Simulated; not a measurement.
**CuO (P4_2/mcm): equation of state**

How stiff is CuO (P4_2/mcm)? Energies and pressures are computed at volumes on both sides of the relaxed cell and fitted.

Computed with an electronic-structure code (DFT PBE+U (U_eff = 4 eV on Cu 3d), scalar-relativistic, plane waves, PAW, unless a step's input says otherwise).

### Step 1. Starting point

The conventional cell has a = 4.167 Å, b = 4.167 Å, c = 5.210 Å, α = 90.00°, β = 90.00°, γ = 90.00°. Around Cu (site symmetry m) lie 4 O at 1.96 to 1.97 Å. Around O (site symmetry -42m) lie 4 Cu at 1.97 Å. O (site symmetry -42m) has 4 Cu at 1.96 Å as nearest neighbours.

Structure file:

```cif
data_structure
_symmetry_space_group_name_H-M 'P-42m'
_symmetry_Int_Tables_number 111
_cell_length_a 4.1675
_cell_length_b 4.1675
_cell_length_c 5.2099
_cell_angle_alpha 90.000
_cell_angle_beta 90.000
_cell_angle_gamma 90.000
_cell_volume 90.49
loop_
_atom_site_label
_atom_site_type_symbol
_atom_site_symmetry_multiplicity
_atom_site_Wyckoff_symbol
_atom_site_fract_x
_atom_site_fract_y
_atom_site_fract_z
_atom_site_occupancy
Cu1 Cu 4 n 0.24900 0.75100 0.74926 1
O1 O 1 b 0.50000 0.50000 0.50000 1
O2 O 1 d 0.50000 0.50000 0.00000 1
O3 O 1 c 0.00000 0.00000 0.50000 1
O4 O 1 a 0.00000 0.00000 0.00000 1
```

An earlier run at PBE+U (U_eff = 4 eV on Cu 3d) left this cell at 11.311 Å³/atom and 0.00 GPa (8×6×6 mesh). The large moments point both ways and cancel.

Volume factors to run: 0.980, 1.020, 0.960, 1.040.

### Step 2. At 0.980 of the relaxed volume

input.yaml

```yaml
crystal:
  lattice:
    - [0.0, 4.1444936999, 0.0]
    - [3.7127641656, 0.0, 5.4853375807]
    - [4.5305300905, 0.0, -4.8322202011]
  atoms:
    - { symbol: Cu, position: [0.2510046212, 0.1250214538, 0.1242798641], spin: 0.6 }
    - { symbol: Cu, position: [-0.2510044374, 0.3742799723, -0.1249784658], spin: 0.6 }
    - { symbol: O, position: [-9.5103e-06, 0.3749999024, 0.1249998972] }
    - { symbol: O, position: [8.1197e-06, 0.625, -0.125] }
    - { symbol: Cu, position: [0.7489958219, 0.3757201795, 0.3749786391], spin: -0.6 }
    - { symbol: Cu, position: [0.2510043416, 0.6249787267, 0.1257202886], spin: -0.6 }
    - { symbol: O, position: [0.4999914669, 0.625, 0.375] }
    - { symbol: O, position: [0.5000093328, 0.8750000991, 0.1249998935] }
    - { symbol: Cu, position: [0.2510043416, 0.6250212733, 0.6242797114], spin: -0.6 }
    - { symbol: Cu, position: [-0.2510041781, 0.8742798205, 0.3750213609], spin: -0.6 }
    - { symbol: O, position: [-9.5103e-06, 0.8750000976, 0.6250001028] }
    - { symbol: O, position: [8.5841e-06, 1.125, 0.375] }
    - { symbol: Cu, position: [0.7489955626, 0.8757200277, 0.8749784658], spin: 0.6 }
    - { symbol: Cu, position: [0.2510046212, 1.1249785462, 0.6257201359], spin: 0.6 }
    - { symbol: O, position: [0.4999914896, 1.125, 0.875] }
    - { symbol: O, position: [0.5000093328, 1.3749999009, 0.6250001065] }
basis:
  ecutwfc: 420
  ecutrho_ratio: 4
kpoints:
  mp_grid: { grid: [8, 6, 6] }
hamiltonian:
  xc: pbe
  hubbard:
    sites:
      - { species: Cu, l: d, u_eff: 4.0, starting_ns: start.occupation_matrices }
    ns_hold: { iters: 6 }
scf:
  occupations: { method: gaussian, width: 0.05 }
  lower_state_search: "off"
output:
  forces: true
  stress: true
  eigenvalues: true
  populations: true
magnetization:
  spin_polarized: true
relax:
  f_tol: 0.01
  max_steps: 40
  cell: { stress_tol: 0.1, fix: [volume] }
```

start.occupation_matrices holds the open shells' occupation matrices from the neighbouring geometry.

Run with:

```bash
$ dft run input.yaml --threads 8 --pin off --max-ram 22528MiB --backend cpu --events-out ev --progress --plain --runs-dir out
```

Standard output:

```text
Warning: 2 symmetry operations that the atoms keep within the bar at which the run's group was sought (crystal.symmetry.tolerance 1.0e-5, or twice it) were not taken beside the 2 unitary ones that the detection took (of a slab, those that keep its plane). If the more symmetric cell is meant, write the vectors of crystal.lattice to more decimals, or, with the positions in fractional coordinates, give it by lengths and angles (which lays the cell in the standard orientation, to which the deck's other Cartesian keys then refer), with the lengths that are meant to be equal typed equal, the angles likewise, and each angle that the symmetry fixes typed at its exact value (of a frozen-density pass: in the run whose state it reads). The detection then takes those 2 too, where the atoms keep them as a group. The lattice (crystal.lattice as typed, or as saved on a frozen-density pass laid at its state's geometry) misses each of them by more than the tolerance, the farthest off changing a squared length by the fraction 5.9e-5. The run does not impose them: its cell is that one, or, where this deck is also told that its lattice was moved onto its group, that cell laid onto the operations that were taken. If the cell is strained on purpose, what lies past the tolerance is rightly left out.
Warning: RAYON_NUM_THREADS=8 ignored (pool sized by the plan → 8); use --threads N
Cu: projections on atomic orbitals take those of the free atom [Ne] 3s2 3p6 3d10 4s1, of charge +0.00 (hamiltonian.pseudopotentials.projection_atoms); the dataset's partial waves leave at most 2.0e-6 of an orbital's norm unspanned inside its sphere
O: projections on atomic orbitals take those of the free atom [He] 2s2 2p4, of charge +0.00 (hamiltonian.pseudopotentials.projection_atoms); the dataset's partial waves leave at most 1.9e-8 of an orbital's norm unspanned inside its sphere
hamiltonian.hubbard.sites[].starting_ns: atoms 0, 1, 4, 5, 8, 9, 12, 13 take their starting occupation matrices from start.occupation_matrices, whose run converged (SHA-256 )
Engine: dft, aarch64-unknown-linux-gnu
Pseudopotentials: kind: paw
Pseudopotential: Cu, paw, valence charge 19, recommended cutoff 420 eV (normal), Cu.paw
Pseudopotential: O, paw, valence charge 6, recommended cutoff 420 eV (normal), O.paw
Functional definition: PBE
  parameter kappa = 0.804
  parameter beta = 0.06672455060314922
  exchange = pbe_x(kappa = kappa, mu = beta*pi^2/3)
  correlation = pbe_c(beta = beta)
Crystal: 16 atoms, lattice volume = 177.353 Å³
Basis set: ecut = 420 eV, 3453 PW (Γ), exchange–correlation on 60×90×90 points (8 copies of the dense FFT grid, shifted against one another)
Bands: 123, of which v1, the nominal top of the filled ones, is band 100 counted from 1 (99 counted from 0)
Symmetry: 2 space group operations
Space group: P2 (ITA 3), of the structure as read, at distance tolerance 5.6e-5 Å
Magnetic group: BNS 3.4 (UNI 11), of the structure as read, at distance tolerance 5.6e-5 Å
k-points: 100 of 288 (time reversal used)
Non-local potential: Cu, projectors of the file, l = 0: 3, l = 1: 2, l = 2: 3, l = 3: 1
Non-local potential: O, projectors of the file, l = 0: 2, l = 1: 2, l = 2: 1
PAW form: soft (Blöchl's): semilocal exchange-correlation on the pseudo side does not see the compensation charge
PAW one-centre angular grid: Cu, 590 points (default); XC on 64 Gauss nodes
PAW one-centre angular grid: O, 110 points (default); XC on 64 Gauss nodes
Initial density: superposition of atomic densities (chi_scale 0.1, normalization cell, long waves kept (reshape's long-wave potential 0.00 eV rms))
Starting moments: Σ|m| = 4.8 μB on 8 of 16 sites
Starting magnetic order: antiferromagnet; a translation exchanges its spin sublattices: spin-degenerate at every k-point
Initial wavefunctions: pseudopotential atomic-orbital guess
Functional: x = pbe(κ = 0.804, μ = 0.2195149727645171), c = pbe(β = 0.06672455060314922)
[... 73 lines left out ...]
  site 1 (l=d) ↓: largest change of an orbital's occupation 0.0010; electrons 4.4443 specified, 4.4426 found; spectral distance 0.0010
  site 4 (l=d) ↑: largest change of an orbital's occupation 0.0010; electrons 4.4443 specified, 4.4426 found; spectral distance 0.0010
  site 0 (l=d) ↓: largest change of an orbital's occupation 0.0010; electrons 4.4443 specified, 4.4426 found; spectral distance 0.0010
  site 5 (l=d) ↑: largest change of an orbital's occupation 0.0010; electrons 4.4443 specified, 4.4426 found; spectral distance 0.0010
  site 9 (l=d) ↑: largest change of an orbital's occupation 0.0010; electrons 4.4443 specified, 4.4426 found; spectral distance 0.0010
  site 8 (l=d) ↑: largest change of an orbital's occupation 0.0010; electrons 4.4443 specified, 4.4426 found; spectral distance 0.0010
  and 8 further, of a largest change up to 0.0006
--- Forces (eV/Å), atoms counted from 1 ---
  atom   1  Cu     0.00040156    -0.00050185    -0.00046243
  atom   2  Cu     0.00031942     0.00049710     0.00051931
  atom   3  O     -0.00000014     0.00001863    -0.00000012
  atom   4  O     -0.00000000    -0.00000722     0.00000000
  atom   5  Cu    -0.00031892     0.00049760    -0.00051915
  atom   6  Cu    -0.00040111    -0.00050231     0.00046239
  atom   7  O      0.00000000     0.00001201    -0.00000000
  atom   8  O      0.00000005    -0.00001333     0.00000070
  atom   9  Cu     0.00040111    -0.00050231    -0.00046239
  atom  10  Cu     0.00031892     0.00049760     0.00051915
  atom  11  O      0.00000014     0.00001863     0.00000012
  atom  12  O     -0.00000000    -0.00000828     0.00000000
  atom  13  Cu    -0.00031942     0.00049710    -0.00051931
  atom  14  Cu    -0.00040156    -0.00050185     0.00046243
  atom  15  O      0.00000000     0.00001183    -0.00000000
  atom  16  O     -0.00000005    -0.00001333    -0.00000070
  max |Σ_I F_I| component: 9.44e-10 eV/Å
--- Stress (GPa, compression-positive) ---
        2.755141      -0.000000      -0.004575
       -0.000000       2.805607      -0.000000
       -0.004575      -0.000000       2.813822
  P = ⅓ Tr σ = 2.7915 GPa (27.915 kbar)
--- Band table (eV; the first three rows and the last of 200) ---
[... 4 lines left out ...]
Occupation matrices written to <dir>
--- Relaxed structure (3 steps of the walk, 3 accepted, 1 SCFs on fresh bases) ---
  F+E_penalty+E_count = -57524.00759241 eV   max|allowed force component| = 5.193e-4 eV/Å   (the final SCF, on the basis selected at the relaxed cell)
  cell:  # Å, volume = 177.3528 Å³
    - [8.141408971430064e-19, 4.137949999532302, 4.4585024548759684e-18]
    - [3.6985144421709175, 6.630268063551255e-18, 5.508092523787351]
    - [4.520016269207903, -4.308361187066921e-18, -4.856918837329463]
  atoms:
    - { symbol: Cu, position: [0.2509927377761359, 0.12502657398481445, 0.12430478440107104] }
    - { symbol: Cu, position: [-0.25099261194986233, 0.3743048306773799, -0.1249733751844755] }
    - { symbol: O, position: [-8.068899733260689e-6, 0.37499999127341843, 0.12499999013433374] }
    - { symbol: O, position: [7.1758994763879745e-6, 0.625, -0.12499999999999986] }
    - { symbol: Cu, position: [0.7490073697197438, 0.3756951536584677, 0.37497334815363614] }
    - { symbol: Cu, position: [0.2509927510507958, 0.6249734001460514, 0.1256952004570077] }
    - { symbol: O, position: [0.4999926531022055, 0.6250000000000001, 0.3750000000000001] }
    - { symbol: O, position: [0.5000079773318536, 0.8749999901107415, 0.12500000702193448] }
    - { symbol: Cu, position: [0.2509927510507958, 0.6250265998539486, 0.6243047995429927] }
    - { symbol: Cu, position: [-0.2509926302802563, 0.8743048463415322, 0.37502665184636375] }
    - { symbol: O, position: [-8.06889973326069e-6, 0.8750000087265816, 0.6250000098656664] }
    - { symbol: O, position: [7.201400775901106e-6, 1.125, 0.3750000000000001] }
    - { symbol: Cu, position: [0.7490073880501378, 0.8756951693226201, 0.8749733751844758] }
    - { symbol: Cu, position: [0.2509927377761359, 1.1249734260151856, 0.6256952155989292] }
    - { symbol: O, position: [0.4999926594396757, 1.125, 0.8750000000000002] }
    - { symbol: O, position: [0.5000079773318536, 1.3750000098892587, 0.6249999929780656] }
--- Löwdin populations: 16 sites ---
  site symbol       q [e]    m [muB]
     0     Cu     17.9758     0.4859
     1     Cu     17.9758     0.4858
     2      O      6.9172    -0.0000
     3      O      6.9072    -0.0000
     4     Cu     17.9758    -0.4858
     5     Cu     17.9758    -0.4859
     6      O      6.9168    -0.3707
     7      O      6.9151    -0.0000
     8     Cu     17.9758    -0.4859
     9     Cu     17.9758    -0.4858
    10      O      6.9172    -0.0000
    11      O      6.9072     0.0000
    12     Cu     17.9758     0.4858
    13     Cu     17.9758     0.4859
    14      O      6.9168     0.3707
    15      O      6.9151    -0.0000
  spilling = 0.004406 (of n_electrons = 200.000000)
```

Wall time 8.3 min (8 threads of Arm Neoverse V2, shared host); peak memory 3.8 GiB.

How the relaxation went:

```csv
step,energy from step 1 (meV/atom),largest force component (eV/Å),pressure (GPa),volume (Å³/atom)
1,0.0,0.004,3.09,11.085
2,-0.2,0.002,2.86,11.085
3,-0.2,0.001,2.79,11.085
4,-0.2,0.001,2.79,11.085
```

Step 1 is the start. Step 4 repeats the geometry before it on a plane-wave basis chosen anew for the final cell, which leaves the energy as it was.

This gives: volume 11.085 Å³/atom, pressure 2.79 GPa, gap on the mesh 0.07 eV, moments in the atoms' spheres Cu 0.54, -0.54; O -0.28, 0.28 μB.

[end of part 1 of 4]
